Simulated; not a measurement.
# Li: stress in a strained cell

Aim: deform Li (zz strain of -2 %) and compute stress, forces and field gradients with LAPW, PAW and all-electron datasets made for the crystal.

Computed with an electronic-structure code (DFT PBE, scalar-relativistic, unless a step's input says otherwise).

### Step 1. The system as given

Symmetry: P6_3/mmc, No. 194, hexagonal system. Conventional cell: a = 3.111 Å, b = 3.111 Å, c = 5.093 Å, α = 90.00°, β = 90.00°, γ = 120.00°. Around Li (site symmetry -6m2) lie 12 Li at 3.11 to 3.12 Å.

Coordinates:

```
Li
1.0
     3.11100    0.00000    0.00000
    -1.55550    2.69421    0.00000
     0.00000    0.00000    5.09300
Li
2
Direct
  0.33333 0.66667 0.25000
  0.66667 0.33333 0.75000
```

Atoms are numbered in the order of the input: Li1, Li2.

### Step 2. The deformed structure

Space group P6_3/mmc before, P6_3/mmc after.

### Step 3. LAPW, all electrons

The input, input.yaml:

```yaml
crystal:
  lattice:
    - [3.1110021516, 0.0, 0.0]
    - [-1.5555010758, 2.6942068945, 0.0]
    - [0.0, 0.0, 4.99114]
  atoms:
    - { symbol: Li, position: [0.3333333333, 0.6666666667, 0.25] }
    - { symbol: Li, position: [0.6666666667, 0.3333333333, 0.75] }
kpoints:
  mp_grid: { grid: [15, 15, 8] }
  band_path:
    path:
      - [0.0, 0.0, 0.0]
      - [0.5, 0.0, 0.0]
      - [0.3333333333, 0.3333333333, 0.0]
      - [0.0, 0.0, 0.0]
      - [0.0, 0.0, 0.5]
      - [0.5, 0.0, 0.5]
      - [0.3333333333, 0.3333333333, 0.5]
      - [0.0, 0.0, 0.5]
      - [0.5, 0.0, 0.5]
    npoints: 5
scf:
  occupations: { method: fermi_dirac, width: 0.08 }
hamiltonian:
  xc: pbe
  pseudopotentials: { kind: all_electron, lapw: { basis_error: 0.0005 } }
output:
  forces: true
  stress: true
  eigenvalues: true
```

Run with:

```console
$ dft run input.yaml --threads 1 --pin off --max-ram 3072MiB --backend cpu --events-out ev --progress --plain --runs-dir out
```

The log of the run (excerpt; [...] marks lines left out):

```text
LAPW: plane waves up to 4.411 Å⁻¹, error target 5.0e-4 eV per atom; small_component_spin mean_spin; Li in spheres of 1.537 Å, 3 of its electrons in bands, Dirac shells []
[...]
Pseudopotentials: kind: all_electron
Pseudopotential: Li, LAPW, valence charge 3, Koelling and Harmon's equation, gaussian nucleus
Functional definition: PBE
[...]
Crystal: 2 atoms, lattice volume = 41.834 Å³
Basis set: ecut = 74.1421698723027 eV, 55 PW (Γ), exchange–correlation at level 2
Bands: 7, of which v1, the nominal top of the filled ones, is band 3 counted from 1 (2 counted from 0)
Symmetry: 24 space group operations
Space group: P63/mmc (ITA 194), of the structure as read, at distance tolerance 3.5e-5 Å
k-points: 135 of 1800
[...]
SCF iter   1: F=—  HF=-409.382720 eV  |F-HF|=—  |Δ(HF+E_count)|=         —  Δρ=1.74e-3  dr2=1.45e-3  ethr=2.45e-5  ⟨swp⟩=4.3  Hψ=8479  notcnv=0
[...]
SCF iter   4: F=-409.381024 eV  HF=-409.381024 eV  |F-HF|=2.34e-8  |Δ(HF+E_count)|=   5.79e-6  Δρ=7.01e-6  dr2=2.90e-8  ethr=2.79e-7  ⟨swp⟩=2.0  Hψ=3236  notcnv=0
[...]
NSCF: frozen V_eff on 41 k-points
SCF converged after 4 iterations
Free energy (F): -409.381024 eV
[...]
E sigma→0 (E₀):  -409.370386 eV
Entropy (-TS):   -0.021277 eV (-10.638 meV/atom)
Fermi energy:    0.805142 eV
[...]
--- Forces (eV/Å), atoms counted from 1 ---
  atom   1  Li     0.00000000    -0.00000000     0.00000000
  atom   2  Li    -0.00000000     0.00000000     0.00000000
[...]
--- Stress (GPa, compression-positive) ---
       -0.543653      -0.000000       0.000000
       -0.000000      -0.543653       0.000000
        0.000000       0.000000      -0.183659
  P = ⅓ Tr σ = -0.4237 GPa (-4.237 kbar)
--- Band table (eV; the first three rows and the last of 135) ---
  k-point 0: bands = ["-45.7546", "-45.7376", "-2.7181", "0.9060", "3.7584", "12.7909", "12.7909"]
[...]
```

It took 1.7 s on 1 thread of Intel Xeon 6975P-C (Granite Rapids), shared host; peak memory 0.25 GiB.

This run gives: pressure -0.42 GPa; no gap.

### Step 4. Frozen-core PAW

The input, input.yaml:

```yaml
crystal:
  lattice:
    - [3.1110021516, 0.0, 0.0]
    - [-1.5555010758, 2.6942068945, 0.0]
    - [0.0, 0.0, 4.99114]
  atoms:
    - { symbol: Li, position: [0.3333333333, 0.6666666667, 0.25] }
    - { symbol: Li, position: [0.6666666667, 0.3333333333, 0.75] }
kpoints:
  mp_grid: { grid: [15, 15, 8] }
scf:
  occupations: { method: fermi_dirac, width: 0.08 }
hamiltonian:
  xc: pbe
  pseudopotentials: { kind: paw }
output:
  forces: true
  stress: true
  eigenvalues: true
  efg: { contact_densities: true }
```

Run with:

```console
$ dft run input.yaml --threads 1 --pin off --max-ram 3072MiB --backend cpu --events-out ev --progress --plain --runs-dir out
```

The log of the run (excerpt; [...] marks lines left out):

```text
[...]
Pseudopotentials: kind: paw
Pseudopotential: Li, paw, valence charge 3, recommended cutoff 420 eV (normal)
Functional definition: PBE
[...]
Crystal: 2 atoms, lattice volume = 41.834 Å³
Basis set: ecut = 420 eV, 809 PW (Γ), exchange–correlation on 48×48×72 points (8 copies of the dense FFT grid, shifted against one another)
Bands: 7, of which v1, the nominal top of the filled ones, is band 3 counted from 1 (2 counted from 0)
Symmetry: 24 space group operations
Space group: P63/mmc (ITA 194), of the structure as read, at distance tolerance 3.5e-5 Å
k-points: 135 of 1800
[...]
SCF iter   1: F=—  HF=-409.383179 eV  |F-HF|=—  |Δ(HF+E_count)|=         —  Δρ=2.14e-4  dr2=2.47e-5  ethr=1.77e-3  ⟨swp⟩=4.0  Hψ=6388  notcnv=0
[...]
Entropy (-TS):   -0.021272 eV (-10.636 meV/atom)
Fermi energy:    0.916720 eV
[...]
--- Forces (eV/Å), atoms counted from 1 ---
  atom   1  Li     0.00000000    -0.00000000     0.00000000
  atom   2  Li    -0.00000000     0.00000000     0.00000000
[...]
--- Stress (GPa, compression-positive) ---
       -0.550160      -0.000000       0.000000
       -0.000000      -0.550160       0.000000
        0.000000       0.000000      -0.189275
  P = ⅓ Tr σ = -0.4299 GPa (-4.299 kbar)
--- PAW observables at the nuclei: V_zz in 10²¹ V/m², potentials from the cell's mean, atoms counted from 1 ---
  atom   1  Li V_zz =    +0.008743   η = 0.0000   by run symmetry: allowed
            electrostatic potential = -161.239898 V   contact ρ = 94.735977 e/Å³
  atom   2  Li V_zz =    +0.008743   η = 0.0000   by run symmetry: allowed
            electrostatic potential = -161.239898 V   contact ρ = 94.735977 e/Å³
--- Band table (eV; the first three rows and the last of 135) ---
  k-point 0: bands = ["-45.6453", "-45.6283", "-2.6084", "1.0176", "3.8702", "12.9012", "12.9012"]
[...]
```

Wall time 1.2 s (1 thread of Intel Xeon 6975P-C (Granite Rapids), shared host); peak memory 0.35 GiB.

Result: pressure -0.43 GPa; no gap.

### Step 5. Datasets made for this crystal

Edit input.yaml of step 4 so:

```diff
@@ -14,3 +14,3 @@
   xc: pbe
-  pseudopotentials: { kind: paw }
+  pseudopotentials: { kind: all_electron, datasets: crystal }
 output:
```

Run with:

```console
$ dft run input.yaml --threads 1 --pin off --max-ram 3072MiB --backend cpu --events-out ev --progress --plain --runs-dir out
```

The log of the run (excerpt; [...] marks lines left out):

```text
[...]
Pseudopotentials: kind: all_electron
Pseudopotential: Li, paw, valence charge 1, recommended cutoff 100 eV (normal), Koelling and Harmon's equation, gaussian nucleus
Functional definition: PBE
[...]
Crystal: 2 atoms, lattice volume = 41.834 Å³
Basis set: ecut = 100 eV, 99 PW (Γ), exchange–correlation on 24×24×36 points (8 copies of the dense FFT grid, shifted against one another)
Bands: 5, of which v1, the nominal top of the filled ones, is band 1 counted from 1 (0 counted from 0)
Symmetry: 24 space group operations
Space group: P63/mmc (ITA 194), of the structure as read, at distance tolerance 3.5e-5 Å
k-points: 135 of 1800
[...]
SCF iter   1: F=—  HF=-409.363548 eV  |F-HF|=—  |Δ(HF+E_count)|=         —  Δρ=2.55e-3  dr2=3.31e-3  ethr=1.59e-4  ⟨swp⟩=4.3  Hψ=5119  notcnv=0
[...]
Fermi energy:    0.805152 eV
[...]
  The terms above E_closure are by the made datasets' own strengths, without shells solved beside the bands.
--- Forces (eV/Å), atoms counted from 1 ---
  atom   1  Li    -0.00000000    -0.00000000     0.00000000
  atom   2  Li    -0.00000000     0.00000000     0.00000000
[...]
--- Stress (GPa, compression-positive) ---
       -0.545319       0.000000       0.000000
       -0.000000      -0.545319       0.000000
        0.000000       0.000000      -0.184735
  P = ⅓ Tr σ = -0.4251 GPa (-4.251 kbar)
--- PAW observables at the nuclei: V_zz in 10²¹ V/m², potentials from the cell's mean, atoms counted from 1 ---
  atom   1  Li V_zz =    +0.007230   η = 0.0000   by run symmetry: allowed
            electrostatic potential = -161.243116 V   contact ρ = 94.740887 e/Å³
  atom   2  Li V_zz =    +0.007230   η = 0.0000   by run symmetry: allowed
            electrostatic potential = -161.243116 V   contact ρ = 94.740887 e/Å³
--- Band table (eV; the first three rows and the last of 135) ---
  k-point 0: bands = ["-2.7181", "0.9058", "3.7585"]
[...]
```

Run time: 1.3 s. Hardware: 1 thread of Intel Xeon 6975P-C (Granite Rapids), shared host; peak memory 0.3 GiB.

Result: pressure -0.43 GPa; no gap.

### Step 6. Side by side

Stress (GPa, compression positive):

| method | xx | yy | zz | yz | xz | xy |
| --- | --- | --- | --- | --- | --- | --- |
| LAPW | -0.54 | -0.54 | -0.18 | 0.00 | 0.00 | 0.00 |
| PAW | -0.55 | -0.55 | -0.19 | 0.00 | 0.00 | 0.00 |
| crystal datasets | -0.55 | -0.55 | -0.18 | 0.00 | 0.00 | 0.00 |

| method | pressure (GPa) | Vzz Li1 (10²¹ V/m²) | SCF cycles, all passes |
| --- | --- | --- | --- |
| LAPW | -0.42 | – | 4 |
| PAW | -0.43 | 0.01 | 6 |
| crystal datasets | -0.43 | 0.01 | 5 |

### Step 7. What came out

| quantity | value |
| --- | --- |
| pressure | LAPW -0.42, PAW -0.43, crystal datasets -0.43 GPa |
| largest shear or deviatoric stress (LAPW) | 0.24 GPa |

What this shows: The largest part of the stress beyond the pressure is 0.24 GPa in size, in the zz component; the atoms are carried along and not relaxed. No run of the undeformed cell stands beside it, so the pressure holds what the given cell had before the change. PAW: stress within 0.01 GPa of LAPW. Crystal datasets: stress within 0.01 GPa of LAPW.
